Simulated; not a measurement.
# AlCN: a trial structure relaxed, part 3 of 3

Aim: relax a trial structure of AlCN and see where it ends.

DFT PBE, scalar-relativistic, plane waves, PAW. Earlier steps stand in the parts before.

### Step 6. Relaxation on the finer mesh

The end of the coarse run is made exact in the group found at a tolerance of 0.06 Å and reduced to its primitive cell.

The input, input.yaml:

```yaml
crystal:
  lattice:
    - [2.4667915185, 0.0, 0.0]
    - [0.0, 2.4667915185, 0.0]
    - [0.0, 0.0, 4.5183407922]
  atoms:
    - { symbol: Al, position: [0.5, 0.5, 0.5] }
    - { symbol: C, position: [0.5, 0.5, 0.0] }
    - { symbol: "N", position: [0.0, 0.0, 0.0] }
basis:
  ecutwfc: 420
kpoints:
  mp_grid: { grid: [18, 18, 10] }
hamiltonian:
  xc: pbe
scf:
  occupations: { method: gaussian, width: 0.1 }
output:
  forces: true
  stress: true
  eigenvalues: true
  write_density: true
  write_potential: true
  elf: true
  volumetric_format: npy
relax:
  adjacent_minimum: "off"
  f_tol: 0.01
  max_steps: 80
  cell: { stress_tol: 0.05 }
```

Started as:

```sh
$ dft run input.yaml --threads 1 --pin off --max-ram 2560MiB --backend cpu --events-out ev --progress --plain --runs-dir out
```

The program printed:

```text
Warning: RAYON_NUM_THREADS=1 ignored (pool sized by the plan → 1); use --threads N
Engine: dft, aarch64-unknown-linux-gnu
Pseudopotentials: kind: paw
Pseudopotential: Al, paw, valence charge 3, recommended cutoff 420 eV (normal), Al.paw
Pseudopotential: C, paw, valence charge 4, recommended cutoff 420 eV (normal), C.paw
Pseudopotential: N, paw, valence charge 5, recommended cutoff 420 eV (normal), N.paw
Functional definition: PBE
  parameter kappa = 0.804
  parameter beta = 0.06672455060314922
  exchange = pbe_x(kappa = kappa, mu = beta*pi^2/3)
  correlation = pbe_c(beta = beta)
Crystal: 3 atoms, lattice volume = 27.494 Å³
Basis set: ecut = 420 eV, 519 PW (Γ), exchange–correlation on 36×36×64 points (8 copies of the dense FFT grid, shifted against one another)
Bands: 10, of which v1, the nominal top of the filled ones, is band 6 counted from 1 (5 counted from 0)
Symmetry: 16 space group operations
Space group: P4/mmm (ITA 123), of the structure as read, at distance tolerance 3.0e-5 Å
k-points: 330 of 3240
Non-local potential: Al, projectors of the file, l = 0: 2, l = 1: 2, l = 2: 1
Non-local potential: C, projectors of the file, l = 0: 2, l = 1: 2, l = 2: 1
Non-local potential: N, projectors of the file, l = 0: 2, l = 1: 2, l = 2: 1
PAW form: soft (Blöchl's): semilocal exchange-correlation on the pseudo side does not see the compensation charge
PAW one-centre angular grid: Al, 110 points (default); XC on 64 Gauss nodes
PAW one-centre angular grid: C, 110 points (default); XC on 64 Gauss nodes
PAW one-centre angular grid: N, 110 points (default); XC on 64 Gauss nodes
Initial density: superposition of atomic densities (neutral atoms: chi_scale 0, normalization atom), corrected by the library's trained network
Initial wavefunctions: pseudopotential atomic-orbital guess
Functional: x = pbe(κ = 0.804, μ = 0.2195149727645171), c = pbe(β = 0.06672455060314922)
SCF iter   1: F=—  HF=-1166.610226 eV  |F-HF|=—  |Δ(HF+E_count)|=         —  Δρ=1.65e-2  dr2=3.38e-2  ethr=1.77e-3  ⟨swp⟩=5.0  Hψ=19360  notcnv=0
preconditioner: auto → none  [metal: Δε(μ)=0.009 eV  Ē_g=11.908 eV  σ=0.100 eV  W_gap=0.05  n_scr=2 (ndim 8)  ℏωp=24.5 eV  f_vac=0.000  D(μ)=0.91/eV (n_scr^D=2)  sad-step TF]
SCF iter   2: F=—  HF=-1166.602262 eV  |F-HF|=—  |Δ(HF+E_count)|=   7.96e-3  Δρ=8.79e-3  dr2=1.20e-2  ethr=2.81e-4  ⟨swp⟩=1.0  Hψ=5940  notcnv=0
SCF iter   3: F=—  HF=-1166.598043 eV  |F-HF|=—  |Δ(HF+E_count)|=   4.22e-3  Δρ=5.21e-4  dr2=4.68e-5  ethr=9.97e-5  ⟨swp⟩=2.2  Hψ=5140  notcnv=0
SCF iter   4: F=—  HF=-1166.598223 eV  |F-HF|=—  |Δ(HF+E_count)|=   1.80e-4  Δρ=1.35e-4  dr2=1.61e-6  ethr=3.90e-7  ⟨swp⟩=2.3  Hψ=4866  notcnv=0
iter 5 did not close the SCF: its close was put off for the readings that it lacked (scf_convergence_deferred on its scf_iter line)
SCF iter   5: F=-1166.598223 eV  HF=-1166.598223 eV  |F-HF|=3.53e-8  |Δ(HF+E_count)|=   5.17e-7  Δρ=1.96e-5  dr2=7.00e-8  ethr=1.34e-8  ⟨swp⟩=2.1  Hψ=4667  notcnv=0
SCF iter   6: F=-1166.598223 eV  HF=-1166.598223 eV  |F-HF|=1.97e-9  |Δ(HF+E_count)|=   1.03e-9  Δρ=3.08e-6  dr2=2.82e-9  ethr=5.83e-10  ⟨swp⟩=5.8  Hψ=17975  notcnv=0
the search or the solves at the SCF's close seem to have found levels that the self-consistency loop had missed (the run counts 2). By its estimate they hold under 1e-12 electrons; where the run keeps them, the occupations were computed again with them
SCF 1 converged in 6 iterations: F = -1166.598223 eV  dr2 = 2.82e-9
relax step   1: F+E_penalty+E_count = -1166.59822313 eV  Δ(F+E_penalty+E_count) = +0.000e0 eV  max|allowed force component| = 1.854e-29 eV/Å  Δτ_max = 0.0000 Å  P = +3.670 GPa  Ω = 27.494 Å³  (6 SCF iters, dr2 threshold 1.00e-7 eV, accepted)
Crystal: 3 atoms, lattice volume = 27.878 Å³
Basis set: ecut = 420 eV, 527 PW (Γ), exchange–correlation on 36×36×64 points (8 copies of the dense FFT grid, shifted against one another)
Initial density: handed on by an earlier stage of this run
Initial wavefunctions: those handed on with the density
iter 1 solved again at ethr=4.90e-6 eV; its pass at ethr=3.10e-3 eV (dr2=5.88e-4 eV) is discarded
SCF iter   1: F=—  HF=-1166.603219 eV  |F-HF|=—  |Δ(HF+E_count)|=         —  Δρ=1.56e-3  dr2=5.97e-4  ethr=4.90e-6  ⟨swp⟩=2.4  Hψ=27765  notcnv=0
preconditioner: auto → none  [metal: Δε(μ)=0.017 eV  Ē_g=11.824 eV  σ=0.100 eV  W_gap=0.10  n_scr=2 (ndim 8)  ℏωp=24.4 eV  f_vac=0.000  D(μ)=0.92/eV (n_scr^D=2)]
SCF iter   2: F=—  HF=-1166.603098 eV  |F-HF|=—  |Δ(HF+E_count)|=   1.21e-4  Δρ=5.74e-4  dr2=7.05e-5  ethr=4.90e-6  ⟨swp⟩=1.4  Hψ=3707  notcnv=0
SCF iter   3: F=—  HF=-1166.603257 eV  |F-HF|=—  |Δ(HF+E_count)|=   1.59e-4  Δρ=8.40e-5  dr2=1.39e-6  ethr=5.87e-7  ⟨swp⟩=1.8  Hψ=4393  notcnv=0
iter 4 did not close the SCF: its close was put off for the readings that it lacked (scf_convergence_deferred on its scf_iter line)
SCF iter   4: F=-1166.603258 eV  HF=-1166.603258 eV  |F-HF|=1.69e-8  |Δ(HF+E_count)|=   1.10e-7  Δρ=1.73e-5  dr2=3.24e-8  ethr=1.16e-8  ⟨swp⟩=2.3  Hψ=4681  notcnv=0
iter 5 did not close the SCF: its close was put off for the readings that it lacked (scf_convergence_deferred on its scf_iter line)
SCF iter   5: F=-1166.603258 eV  HF=-1166.603258 eV  |F-HF|=3.17e-10  |Δ(HF+E_count)|=   2.12e-8  Δρ=1.33e-6  dr2=4.83e-10  ethr=2.70e-10  ⟨swp⟩=2.4  Hψ=5305  notcnv=0
SCF iter   6: F=-1166.603258 eV  HF=-1166.603258 eV  |F-HF|=1.09e-11  |Δ(HF+E_count)|=  4.05e-11  Δρ=3.14e-7  dr2=2.14e-11  ethr=4.03e-12  ⟨swp⟩=4.0  Hψ=14646  notcnv=0
SCF 2 converged in 6 iterations: F = -1166.603258 eV  dr2 = 2.14e-11
relax step   2: F+E_penalty+E_count = -1166.60325754 eV  Δ(F+E_penalty+E_count) = -5.034e-3 eV  max|allowed force component| = 4.602e-30 eV/Å  Δτ_max = 0.0000 Å  P = +1.606 GPa  Ω = 27.878 Å³  energy of the carried Pulay correction = -1.431e-3 eV  (6 SCF iters, dr2 threshold 3.00e-7 eV, accepted)
Crystal: 3 atoms, lattice volume = 28.173 Å³
Basis set: ecut = 420 eV, 535 PW (Γ), exchange–correlation on 36×36×64 points (8 copies of the dense FFT grid, shifted against one another)
iter 1 solved again at ethr=2.37e-6 eV; its pass at ethr=3.10e-3 eV (dr2=2.84e-4 eV) is discarded
SCF iter   1: F=—  HF=-1166.603621 eV  |F-HF|=—  |Δ(HF+E_count)|=         —  Δρ=1.05e-3  dr2=2.89e-4  ethr=2.37e-6  ⟨swp⟩=2.3  Hψ=27587  notcnv=0
preconditioner: auto → none  [metal: Δε(μ)=0.014 eV  Ē_g=11.739 eV  σ=0.100 eV  W_gap=0.08  n_scr=2 (ndim 8)  ℏωp=24.2 eV  f_vac=0.000  D(μ)=0.96/eV (n_scr^D=2)]
SCF iter   2: F=—  HF=-1166.603735 eV  |F-HF|=—  |Δ(HF+E_count)|=   1.14e-4  Δρ=4.03e-4  dr2=3.65e-5  ethr=2.37e-6  ⟨swp⟩=1.2  Hψ=3542  notcnv=0
SCF iter   3: F=—  HF=-1166.603727 eV  |F-HF|=—  |Δ(HF+E_count)|=   7.08e-6  Δρ=5.93e-5  dr2=6.80e-7  ethr=3.04e-7  ⟨swp⟩=2.0  Hψ=4748  notcnv=0
iter 4 did not close the SCF: its close was put off for the readings that it lacked (scf_convergence_deferred on its scf_iter line)
SCF iter   4: F=-1166.603728 eV  HF=-1166.603728 eV  |F-HF|=9.48e-9  |Δ(HF+E_count)|=   6.11e-8  Δρ=1.30e-5  dr2=1.69e-8  ethr=5.66e-9  ⟨swp⟩=2.3  Hψ=4692  notcnv=0
iter 5 did not close the SCF: its close was put off for the readings that it lacked (scf_convergence_deferred on its scf_iter line)
SCF iter   5: F=-1166.603728 eV  HF=-1166.603728 eV  |F-HF|=4.96e-10  |Δ(HF+E_count)|=   1.12e-8  Δρ=1.48e-6  dr2=7.73e-10  ethr=1.41e-10  ⟨swp⟩=2.3  Hψ=5227  notcnv=0
SCF iter   6: F=-1166.603728 eV  HF=-1166.603728 eV  |F-HF|=2.98e-11  |Δ(HF+E_count)|=  4.75e-11  Δρ=4.10e-7  dr2=4.20e-11  ethr=6.44e-12  ⟨swp⟩=4.1  Hψ=14766  notcnv=0
SCF 3 converged in 6 iterations: F = -1166.603728 eV  dr2 = 4.20e-11
relax step   3: F+E_penalty+E_count = -1166.60372756 eV  Δ(F+E_penalty+E_count) = -4.700e-4 eV  max|allowed force component| = 1.200e-29 eV/Å  Δτ_max = 0.0000 Å  P = +0.092 GPa  Ω = 28.173 Å³  energy of the carried Pulay correction = -2.514e-3 eV  (6 SCF iters, dr2 threshold 3.00e-7 eV, accepted)
[... 13 lines left out ...]
relax step   4: F+E_penalty+E_count = -1166.60366837 eV  Δ(F+E_penalty+E_count) = +5.920e-5 eV  max|allowed force component| = 1.052e-30 eV/Å  Δτ_max = 0.0000 Å  P = +0.003 GPa  Ω = 28.191 Å³  energy of the carried Pulay correction = -2.578e-3 eV  (6 SCF iters, accepted)
[... 11 lines left out ...]
relax step   5: F+E_penalty+E_count = -1166.60660110 eV  Δ(F+E_penalty+E_count) = -2.933e-3 eV  max|allowed force component| = 1.035e-30 eV/Å  Δτ_max = 0.0000 Å  P = +0.151 GPa  Ω = 28.191 Å³  stress off target by 2.00e-1 GPa  SCF on the basis re-selected at this cell (its energy is not comparable with the rows above)  (6 SCF iters)
[... 14 lines left out ...]
relax step   6: F+E_penalty+E_count = -1166.60650032 eV  Δ(F+E_penalty+E_count) = +1.008e-4 eV  max|allowed force component| = 7.757e-30 eV/Å  Δτ_max = 0.0000 Å  P = +0.001 GPa  Ω = 28.223 Å³  energy of the carried Pulay correction = -1.199e-4 eV  (6 SCF iters, dr2 threshold 1.00e-7 eV, accepted)
iter 1 solved again at ethr=1.59e-7 eV; its pass at ethr=3.10e-3 eV (dr2=1.91e-5 eV) is discarded
SCF iter   1: F=—  HF=-1166.606435 eV  |F-HF|=—  |Δ(HF+E_count)|=         —  Δρ=8.25e-6  dr2=3.57e-9  ethr=1.59e-7  ⟨swp⟩=3.1  Hψ=28253  notcnv=0
eigensolver tolerance schedule: the retry pair's looser diagonalisation over-reported the residual by 5340.17 of it (diagonalisation noise at 0.38 of the residual, at the tolerance the schedule requests for it); recorded, not acted on — ethr = c·dr2/N_el stays at c = 1.0e-1
preconditioner: auto → none  [metal: Δε(μ)=0.016 eV  Ē_g=11.722 eV  σ=0.100 eV  W_gap=0.09  n_scr=2 (ndim 8)  ℏωp=24.2 eV  f_vac=0.000  D(μ)=0.97/eV (n_scr^D=2)]
SCF iter   2: F=—  HF=-1166.606604 eV  |F-HF|=—  |Δ(HF+E_count)|=   1.68e-4  Δρ=3.67e-6  dr2=1.28e-9  ethr=2.97e-11  ⟨swp⟩=3.3  Hψ=6622  notcnv=0
SCF iter   3: F=—  HF=-1166.606604 eV  |F-HF|=—  |Δ(HF+E_count)|=   2.25e-9  Δρ=2.02e-6  dr2=2.92e-10  ethr=1.07e-11  ⟨swp⟩=1.0  Hψ=3325  notcnv=0
iter 4 did not close the SCF: its close was put off for the readings that it lacked (scf_convergence_deferred on its scf_iter line)
SCF iter   4: F=-1166.606604 eV  HF=-1166.606604 eV  |F-HF|=5.91e-12  |Δ(HF+E_count)|=   1.18e-9  Δρ=1.48e-7  dr2=1.32e-12  ethr=2.43e-12  ⟨swp⟩=2.7  Hψ=5331  notcnv=0
iter 5 did not close the SCF: its close was put off for the readings that it lacked (scf_convergence_deferred on its scf_iter line)
SCF iter   5: F=-1166.606604 eV  HF=-1166.606604 eV  |F-HF|=2.27e-13  |Δ(HF+E_count)|=  6.37e-12  Δρ=2.17e-8  dr2=1.43e-13  ethr=1.00e-12  ⟨swp⟩=1.0  Hψ=3300  notcnv=0
iter 6 did not close the SCF: its close was put off for the readings that it lacked (scf_convergence_deferred on its scf_iter line)
SCF iter   6: F=-1166.606604 eV  HF=-1166.606604 eV  |F-HF|=0.00e0  |Δ(HF+E_count)|=    0.00e0  Δρ=7.34e-9  dr2=1.01e-14  ethr=1.00e-12  ⟨swp⟩=1.0  Hψ=3300  notcnv=0
iter 7 did not close the SCF: its close was put off for the readings that it lacked (scf_convergence_deferred on its scf_iter line)
SCF iter   7: F=-1166.606604 eV  HF=-1166.606604 eV  |F-HF|=0.00e0  |Δ(HF+E_count)|=    0.00e0  Δρ=3.43e-9  dr2=2.37e-15  ethr=1.00e-12  ⟨swp⟩=1.0  Hψ=3300  notcnv=0
SCF iter   8: F=-1166.606604 eV  HF=-1166.606604 eV  |F-HF|=2.27e-13  |Δ(HF+E_count)|=    0.00e0  Δρ=1.64e-9  dr2=4.63e-16  ethr=1.00e-12  ⟨swp⟩=2.0  Hψ=9108  notcnv=0
SCF 7 converged in 8 iterations: F = -1166.606604 eV  dr2 = 4.63e-16
relax step   7: F+E_penalty+E_count = -1166.60660354 eV  Δ(F+E_penalty+E_count) = -1.032e-4 eV  max|allowed force component| = 4.470e-30 eV/Å  Δτ_max = 0.0000 Å  P = +0.004 GPa  Ω = 28.223 Å³  stress off target by 3.30e-2 GPa  SCF on the basis re-selected at this cell (its energy is not comparable with the rows above)  (8 SCF iters)
basis re-selected at this cell: Δ(F+E_penalty+E_count) = -1.032e-4 eV, ΔP = +0.003 GPa vs the last step (what re-selecting the basis moved, of the pressure what is left beyond the Pulay correction that the steps carried, after the strain that the cell walked since its last selection, with what the two solves' SCF thresholds leave and, on support functions, any second-order correction that the steps lacked; it is no measure of the basis error at this ecutwfc). This SCF's stress stands 3.30e-2 GPa from its target on what of the cell is left free (relax.cell.stress_tol is 5.00e-2 GPa) and its largest allowed force component is 4.47e-30 eV/Å (relax.f_tol is 1.00e-2 eV/Å): within both
SCF converged after 8 iterations
Free energy (F): -1166.606604 eV
Harris-Foulkes:  -1166.606604 eV  (|F-HF|=2.27e-13)
Internal energy: -1166.601749 eV  (E = F + TS)
E sigma→0 (E₀):  -1166.604176 eV
Entropy (-TS):   -0.004854 eV (-1.618 meV/atom)
Fermi energy:    9.775727 eV
--- Per-component energies (eV) ---
  E_band       = 28.255471
  E_kinetic    = 233.108228
  E_local      = -392.811347  (includes V_loc(G=0)·N_el)
  E_nonlocal   = 84.155594
  E_hartree    = 146.448270
  E_xc         = -145.832097
  E_vxc        = -162.288489  (∫ρ·V_xc dr)
  E_paw        = -691.723194  (= ΣΔE_a)
  E_vpaw       = -26.805140  (= ΣTr[D̂ρ^β])
  E_aug_tail   = 0.000084  (compensation charges beyond the density's cutoff)
  E_ewald      = -399.947288
  E_smearing   = -0.004854  (= −TS)
  E_closure    = 0.000000  (closes the sum)
  Σ components = -1166.606604   (vs F -1166.606604, Δ=0.00e0)
--- Forces (eV/Å), atoms counted from 1 ---
  atom   1  Al     0.00000000    -0.00000000     0.00000000
  atom   2  C      0.00000000    -0.00000000     0.00000000
  atom   3  N      0.00000000     0.00000000     0.00000000
  max |Σ_I F_I| component: 5.52e-30 eV/Å
--- Stress (GPa, compression-positive) ---
       -0.010720       0.000000       0.000000
        0.000000      -0.010720       0.000000
        0.000000       0.000000       0.033011
  P = ⅓ Tr σ = 0.0039 GPa (0.039 kbar)
--- Band table (eV; the first three rows and the last of 330) ---
  k-point 0: bands = ["-10.3225", "1.2234", "1.6799", "5.3019", "5.3019", "8.5206", "12.9493", "17.1316", "18.9719", "19.2360"]
  k-point 1: bands = ["-10.3142", "0.5211", "2.5197", "5.3025", "5.3025", "8.5075", "12.9290", "16.5193", "19.0163", "19.2367"]
  k-point 2: bands = ["-10.2924", "-0.2049", "3.6512", "5.3030", "5.3030", "8.4572", "12.8609", "15.2555", "19.1421", "19.2399"]
  k-point 329: bands = ["-3.4638", "-0.0304", "-0.0304", "1.5577", "7.5233", "7.9700", "10.6139", "10.6139", "14.6926", "19.6458"]
--- Relaxed structure (5 steps of the walk, 5 accepted, 2 SCFs on fresh bases) ---
  F+E_penalty+E_count = -1166.60660354 eV   max|allowed force component| = 4.470e-30 eV/Å   (the final SCF, on the basis selected at the relaxed cell)
  cell:  # Å, volume = 28.2229 Å³
    - [2.4815351168141366, 2.754628406813545e-34, 0.0]
    - [2.754628406813545e-34, 2.4815351168141366, 0.0]
    - [0.0, 0.0, 4.583118001428374]
  atoms:
    - { symbol: Al, position: [0.5000000000000001, 0.5000000000000001, 0.5] }
    - { symbol: C, position: [0.5000000000000001, 0.5000000000000001, 0.0] }
    - { symbol: N, position: [-6.75017292137166e-35, 1.626547691896786e-36, 0.0] }
```

It took 47 s on 1 thread of Arm Neoverse V1, shared host; peak memory 0.39 GiB.

The steps of the relaxation:

```
step  energy from step 1 (eV/cell)  largest force component (eV/Å)  pressure (GPa)  volume (Å³)
   1                        0.0000                          0.0000            3.67        27.49
   2                       -0.0050                          0.0000            1.61        27.88
   3                       -0.0055                          0.0000            0.09        28.17
   4                       -0.0054                          0.0000            0.00        28.19
   5                       -0.0084                          0.0000            0.15        28.19
   6                       -0.0083                          0.0000            0.00        28.22
   7                       -0.0084                          0.0000            0.00        28.22
```

Step 1 is the start. Steps 5, 7 each repeat the geometry before them on a plane-wave basis chosen anew, so the energy can jump there without any move.

|  | before | after | change |
| --- | --- | --- | --- |
| a (Å) | 2.467 | 2.482 | +0.6 % |
| b (Å) | 2.467 | 2.482 | +0.6 % |
| c (Å) | 4.518 | 4.583 | +1.4 % |
| volume (Å³/atom) | 9.16 | 9.41 | +2.6 % |
| shortest distance (Å) | 1.744 | 1.755 | +0.6 % |
| space group (0.01 Å) | P4/mmm | P4/mmm | same |

Forces and stress were held to the start's 16 operations: a distortion of lower symmetry was not tested.

Density in a lattice plane of the grid's cell (edges 2.48 and 4.58 Å, at 0.500 of the third edge), which holds Al and C.

Ten even steps from ' ' (0.07 e/Å³) to '@' (1.68 e/Å³):
```
....::==##@@@@@@##==::..
  ....--++##%%##++--....
    ..::--==++==--::..  
      ..::::::::::..    
        ..........      
          ......        
                        
                        
......              ....
......              ....
......              ....
                        
                        
          ......        
        ..........      
      ..::::::::::..    
    ..::--==++==--::..  
  ....--++##%%##++--....
....::==##@@@@@@##==::..
....--++##%%%%%%##++--..
```
Columns run along the first of these edges and rows up along the second, over one cell in 12 and 20 even steps from the bottom left corner. Atoms in the plane (fractional): Al at (0.50, 0.50), C at (0.50, 0.00).

ELF in the same plane.

Ten even steps from ' ' (0.05) to '@' (0.89):
```
  ..--****==--==****--..
    --**%%%%%%%%%%**--  
    ::**%%@@@@@@%%**::  
    ..==##@@@@@@##==..  
    ..--**%%%%%%**--..  
....::--++**##**++--::..
======--------------====
####**--..      ..--**##
@@%%##--    ..    --##%%
@@@@##--  ..--..  --##@@
@@%%##--    ..    --##%%
####**--..      ..--**##
======--------------====
....::--++**##**++--::..
    ..--**%%%%%%**--..  
    ..==##@@@@@@##==..  
    ::**%%@@@@@@%%**::  
    --**%%%%%%%%%%**--  
  ..--****==--==****--..
  ..--**==..  ..==**--..
```
Columns run along the first of these edges and rows up along the second, over one cell in 12 and 20 even steps from the bottom left corner. Atoms in the plane (fractional): Al at (0.50, 0.50), C at (0.50, 0.00).

Both are smooth fields of the valence electrons: close to the nuclei they are not physical.

Maxima of ELF outside the ion cores: 0.89 on the C–Al line, 0.8 Å from C; 0.85 on the Al–Al line, 1.2 Å from Al; 0.85 beside N, off the lines to its neighbours, 0.6 Å from N.

### Step 7. Outcome

The summary covers parts 1 to 3. Changes of volume or cell count from the first structure of part 1.

| quantity | value |
| --- | --- |
| symmetry at the end (tolerance 0.05 Å) | space group P4/mmm (No. 123) |
| conventional cell | a = 2.482 Å, b = 2.482 Å, c = 4.583 Å, α = 90.00°, β = 90.00°, γ = 90.00° |
| volume | 9.41 Å³/atom |
| energy over the elements (uncorrected; H, N, O, F and Cl as molecules) | +1.95 eV/atom |
| gap on the mesh | none (metal) |

What this shows: The space group P4/mmm (No. 123) is kept, and the volume per atom shrinks by 18.2 % from the first guess. The formation energy is positive, so the separate elements lie lower. No finished test with a distortion of lower symmetry is shown, so the end may be a saddle point. A spin-polarised run here lost its starting moments, which speaks against magnetism, though one start doesn't rule it out. Other magnetic orders were not searched.
